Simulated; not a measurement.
# CH2BN3: one molecule under many settings, part 2 of 2

Gaussian basis; the settings change from run to run.

## (7) RPBE/aug-pcseg-2

This run has atoms shaken by 0.15 Å, density fitting with cc-pVTZ-jkfit, a grid of angular degree 11, D3(BJ) with three-body dispersion.

in.yaml

```yaml
crystal:
  periodic: [false, false, false]
  atoms:
    - {symbol: N, position_ang: [-0.803283, 0.956400, -0.159591]}
    - {symbol: B, position_ang: [0.161664, -0.202682, -0.031218]}
    - {symbol: N, position_ang: [0.076692, -1.248829, 0.304209]}
    - {symbol: C, position_ang: [0.752274, -1.707266, -0.573924]}
    - {symbol: N, position_ang: [1.458491, -0.573140, -0.221188]}
    - {symbol: H, position_ang: [-1.716625, 1.061032, 0.229404]}
    - {symbol: H, position_ang: [-0.425973, 2.002473, -0.517762]}
basis:
  gaussian: {orbitals: aug-pcseg-2, fitting: {mean_field: cc-pVTZ-jkfit}, final_grid: {core_spheres: 5, valence_spheres: 4, degree: 11}}
hamiltonian: {xc: {name: RPBE}, dispersion: d3bjatm}
```

On the command line:

```console
$ dft run in.yaml --threads 2 --pin off --events-out ev --progress --plain --max-ram 4352MiB
```

Output:

```text
Functional definition: RPBE
  name "RPBE"
  cite "Hammer, Hansen & Nørskov, Phys. Rev. B 59, 7413 (1999) doi:10.1103/PhysRevB.59.7413"
  cite "Perdew, Burke & Ernzerhof, Phys. Rev. Lett. 77, 3865 (1996) doi:10.1103/PhysRevLett.77.3865"
  parameter kappa = 0.804
  parameter beta = 0.06672455060314922
  exchange = rpbe_x(kappa = kappa, mu = beta*pi^2/3)
  correlation = pbe_c(beta = beta)
455 factors; integrals over basis functions are off by at most 7.9e-1 eV
mean field evaluation 1: about -6193.9343 eV, gradient 9.1e1 eV
mean field evaluation 2: about -6139.1789 eV, gradient 1.7e2 eV
mean field evaluation 4: about -6207.3431 eV, gradient 3.5e1 eV
mean field evaluation 8: about -6209.8668 eV, gradient 4.5e-1 eV
mean field evaluation 16: about -6209.9097 eV, gradient 9.9e-5 eV
mean field -6209.90969215 eV, -228.2099719587 hartree, gradient 7.6e-6 eV, S^2 0.000000; 0 other end points of the search recorded, 0 dependent functions left out
reference -6209.90975592 eV, -228.2099743021 hartree; 17, 17 occupied and 259, 259 virtual orbitals, 455 factors
Total energy: -6210.60823095 eV, -228.2356427858 hartree
```

Run time: 1.6 s. Hardware: 2 threads of Arm Neoverse V2, shared host; peak memory 0.34 GiB.

## (8) B3LYP/6-31G

Options: atoms shaken by 0.03 Å, the search for lower states set to off.

in.yaml

```yaml
crystal:
  periodic: [false, false, false]
  atoms:
    - {symbol: N, position_ang: [-0.733293, 0.952515, -0.031502]}
    - {symbol: B, position_ang: [0.130511, -0.094896, 0.152141]}
    - {symbol: N, position_ang: [0.193871, -1.438038, 0.661973]}
    - {symbol: C, position_ang: [1.081318, -1.718758, -0.505606]}
    - {symbol: N, position_ang: [1.511145, -0.513504, -0.007250]}
    - {symbol: H, position_ang: [-1.667518, 0.964836, 0.149926]}
    - {symbol: H, position_ang: [-0.402979, 1.865882, -0.437168]}
basis:
  gaussian: {orbitals: 6-31G}
hamiltonian: {xc: {name: B3LYP}}
scf: {lower_state_search: off}
output: {forces: true}
```

Same command.

Output:

```text
Functional definition: B3LYP
  name "B3LYP"
  cite "Stephens, Devlin, Chabalowski & Frisch, J. Phys. Chem. 98, 11623 (1994) doi:10.1021/j100096a001"
  cite "Becke, Phys. Rev. A 38, 3098 (1988) doi:10.1103/PhysRevA.38.3098"
  cite "Lee, Yang & Parr, Phys. Rev. B 37, 785 (1988) doi:10.1103/PhysRevB.37.785"
  cite "Vosko, Wilk & Nusair, Can. J. Phys. 58, 1200 (1980) doi:10.1139/p80-159"
  parameter a0 = 0.2
  parameter ax = 0.72
  parameter ac = 0.81
  exchange = (1 - a0 - ax)*slater_x + ax*b88_x + a0*exact_x
  correlation = (1 - ac)*vwn_rpa_c + ac*lyp_c
these checks for a lower state are left out or cut short: stability, starts, cluster_reference, orbital_swaps, neighbouring_geometries, increment
713 factors; integrals over basis functions are off by at most 2.0e-4 eV
mean field evaluation 1: about -6203.6353 eV, gradient 5.4e1 eV
mean field evaluation 2: about -6198.0100 eV, gradient 7.3e1 eV
mean field evaluation 4: about -6209.3195 eV, gradient 7.0e0 eV
mean field evaluation 8: about -6209.5584 eV, gradient 6.8e-1 eV
mean field evaluation 16: about -6209.5597 eV, gradient 4.9e-5 eV
mean field -6209.55972753 eV, -228.1971109959 hartree, gradient 7.6e-6 eV, S^2 0.000000; 0 other end points of the search recorded, 0 dependent functions left out
the calculation of the forces begins
reference -6209.55991419 eV, -228.1971178558 hartree; 17, 17 occupied and 32, 32 virtual orbitals, 713 factors
Total energy: -6209.55991419 eV, -228.1971178558 hartree
Atom 0 at    -0.733293     0.952515    -0.031502 Å, force     3.522915     2.130815    -1.708886 eV/Å
Atom 1 at     0.130511    -0.094896     0.152141 Å, force    -1.451149     1.166128     0.881832 eV/Å
Atom 2 at     0.193871    -1.438038     0.661973 Å, force    -1.108693    -1.361591     0.408614 eV/Å
Atom 3 at     1.081318    -1.718758    -0.505606 Å, force     0.358985    -1.168523    -0.164967 eV/Å
Atom 4 at     1.511145    -0.513504    -0.007250 Å, force     2.156218     1.005562    -0.847387 eV/Å
Atom 5 at    -1.667518     0.964836     0.149926 Å, force    -3.129496    -0.314156     0.784059 eV/Å
Atom 6 at    -0.402979     1.865882    -0.437168 Å, force    -0.348780    -1.458236     0.646735 eV/Å
Dipole moment:    -0.600609     0.829082    -0.146058 e Å
Checks for a lower state left out: stability, starts, cluster_reference, orbital_swaps, neighbouring_geometries, increment
```

Wall time 0.65 s (2 threads of Arm Neoverse V2, shared host).

Largest force 4.458 eV/Å, dipole 4.97 D.

## (9) r2SCANh/x2c-TZVPPall

Options: atoms shaken by 0.08 Å, D4 dispersion.

in.yaml

```yaml
crystal:
  periodic: [false, false, false]
  atoms:
    - {symbol: N, position_ang: [-0.537249, 0.869521, -0.009804]}
    - {symbol: B, position_ang: [0.099312, -0.097978, 0.063261]}
    - {symbol: N, position_ang: [0.283574, -1.578718, 0.634977]}
    - {symbol: C, position_ang: [1.027433, -1.803598, -0.468868]}
    - {symbol: N, position_ang: [1.442976, -0.517085, -0.105116]}
    - {symbol: H, position_ang: [-1.782049, 0.990699, 0.153853]}
    - {symbol: H, position_ang: [-0.443613, 1.920080, -0.496482]}
basis:
  gaussian: {orbitals: x2c-TZVPPall}
hamiltonian: {xc: {name: r2SCANh}, dispersion: d4}
output: {forces: true}
```

Launched as before.

Output:

```text
Functional definition: r2SCANh
  name "r2SCANh"
  cite "Bursch, Neugebauer, Ehlert & Grimme, J. Chem. Phys. 156, 134105 (2022) doi:10.1063/5.0086040"
  cite "Furness, Kaplan, Ning, Perdew & Sun, J. Phys. Chem. Lett. 11, 8208 (2020) doi:10.1021/acs.jpclett.0c02405"
  cite "Furness, Kaplan, Ning, Perdew & Sun, J. Phys. Chem. Lett. 11, 9248 (2020) doi:10.1021/acs.jpclett.0c03077"
  parent r2scan
  parameter a = 0.1
  parameter k0 = 0.174
  parameter k1 = 0.065
  parameter a1 = 4.9479
  exchange = (1 - a)*r2scan_x(k0 = k0, k1 = k1, a1 = a1) + a*exact_x
  correlation = r2scan_c
933 factors; their error is unknown
mean field evaluation 1: about -6201.1730 eV, gradient 7.0e1 eV
mean field evaluation 2: about -6188.8819 eV, gradient 9.8e1 eV
mean field evaluation 4: about -6210.5692 eV, gradient 1.7e1 eV
mean field evaluation 8: about -6211.1426 eV, gradient 2.0e-1 eV
mean field evaluation 16: about -6211.1340 eV, gradient 1.2e-2 eV
mean field -6211.13403610 eV, -228.2549657690 hartree, gradient 4.8e-5 eV, S^2 0.000000; 0 other end points of the search recorded, 0 dependent functions left out
the calculation of the forces begins
reference -6211.13404564 eV, -228.2549661195 hartree; 17, 17 occupied and 166, 166 virtual orbitals, 933 factors
Total energy: -6211.16575084 eV, -228.2561312639 hartree
Relativity: scalar
Atom 0 at    -0.537249     0.869521    -0.009804 Å, force   -16.067405    19.212658    -2.784600 eV/Å
Atom 1 at     0.099312    -0.097978     0.063261 Å, force     9.917834   -14.613050     2.381782 eV/Å
Atom 2 at     0.283574    -1.578718     0.634977 Å, force    -0.370490     2.060007    -0.837143 eV/Å
Atom 3 at     1.027433    -1.803598    -0.468868 Å, force     0.062034    -1.017089    -0.571957 eV/Å
Atom 4 at     1.442976    -0.517085    -0.105116 Å, force     0.693621    -0.190556     0.295160 eV/Å
Atom 5 at    -1.782049     0.990699     0.153853 Å, force     5.076327    -1.204704    -0.169228 eV/Å
Atom 6 at    -0.443613     1.920080    -0.496482 Å, force     0.688079    -4.247266     1.685985 eV/Å
Dipole moment:    -0.830006     1.055642    -0.076342 e Å
```

It took 4.4 s on 2 threads of Arm Neoverse V2, shared host; peak memory 0.36 GiB.

Largest force 25.200 eV/Å, dipole 6.46 D.

## (10) BLYP/def2-SVP

Set apart from the defaults: density fitting with def2-universal-jkfit.

in.yaml

```yaml
crystal:
  periodic: [false, false, false]
  atoms:
    - {symbol: N, position_ang: [-0.727676, 0.975582, -0.050151]}
    - {symbol: B, position_ang: [0.133310, -0.073400, 0.163495]}
    - {symbol: N, position_ang: [0.211492, -1.447559, 0.617081]}
    - {symbol: C, position_ang: [1.006910, -1.728168, -0.484777]}
    - {symbol: N, position_ang: [1.500514, -0.518515, -0.016468]}
    - {symbol: H, position_ang: [-1.700067, 0.936513, 0.198898]}
    - {symbol: H, position_ang: [-0.424482, 1.855556, -0.428078]}
basis:
  gaussian: {orbitals: def2-SVP, fitting: {mean_field: def2-universal-jkfit}}
hamiltonian: {xc: {name: BLYP}}
```

Launched as before.

Output:

```text
Functional definition: BLYP
  name "BLYP"
  cite "Becke, Phys. Rev. A 38, 3098 (1988) doi:10.1103/PhysRevA.38.3098"
  cite "Lee, Yang & Parr, Phys. Rev. B 37, 785 (1988) doi:10.1103/PhysRevB.37.785"
  parameter beta = 0.0042
  parameter a = 0.04918
  parameter b = 0.132
  parameter c = 0.2533
  parameter d = 0.349
  exchange = b88_x(beta = beta)
  correlation = lyp_c(a = a, b = b, c = c, d = d)
417 factors; integrals over basis functions are off by at most 1.8e-1 eV
mean field evaluation 1: about -6197.3521 eV, gradient 6.7e1 eV
mean field evaluation 2: about -6181.7009 eV, gradient 1.0e2 eV
mean field evaluation 4: about -6206.4349 eV, gradient 5.2e0 eV
mean field evaluation 8: about -6206.5010 eV, gradient 2.3e-1 eV
mean field evaluation 16: about -6206.5011 eV, gradient 4.4e-5 eV
mean field -6206.50112853 eV, -228.0847095561 hartree, gradient 4.4e-5 eV, S^2 0.000000; 0 other end points of the search recorded, 0 dependent functions left out
reference -6206.50139603 eV, -228.0847193865 hartree; 17, 17 occupied and 63, 63 virtual orbitals, 417 factors
Total energy: -6206.50139603 eV, -228.0847193865 hartree
```

It took 0.6 s on 2 threads of Arm Neoverse V2, shared host.

## (11) The runs in one table

| level | charge | multiplicity | geometry | functions | energy (eV) | time |
| --- | --- | --- | --- | --- | --- | --- |
| RPA/STO-3G | 1 | 2 | relaxed | 27 | -6101.662 | 1.9 s |
| HF/6-31++G** | 0 | 1 | shaken | 107 | -6176.390 | 0.75 s |
| PBE0/def2-TZVPD | 0 | 3 | relaxed | 203 | -6205.078 | 16 s |
| RPBE/pcseg-2 | 0 | 1 | relaxed | 178 | -6216.569 | 1.1 s |
| wB97/cc-pVDZ | 0 | 1 | relaxed | 80 | -6212.249 | 2.5 s |
| RPBE/aug-pcseg-2 | 0 | 1 | shaken | 276 | -6210.608 | 1.6 s |
| B3LYP/6-31G | 0 | 1 | shaken | 49 | -6209.560 | 0.65 s |
| r2SCANh/x2c-TZVPPall | 0 | 1 | shaken | 183 | -6211.166 | 4.4 s |
| BLYP/def2-SVP | 0 | 1 | relaxed | 80 | -6206.501 | 0.6 s |

## (12) Outcome

The summary covers parts 1 to 2.

| quantity | value |
| --- | --- |
| runs | 9 |
| quickest | BLYP/def2-SVP, 0.6 s |
| slowest | PBE0/def2-TZVPD, 16 s |
| spread of total energies, same state and geometry | 10.1 eV |
| dipole, same state and geometry | 4.75 to 4.83 D |

PBE0/def2-TZVPD took 26 times as long as BLYP/def2-SVP. The jobs differ in tasks and options as well as level. The totals spread over 10 eV; they can't be compared across methods or bases. At the PBE0-D4/def2-TZVP geometry and in the same state, runs without warnings or point charges leave forces up to 1.46 eV/Å (RPBE/pcseg-2), against 25.2 eV/Å where the atoms were moved.
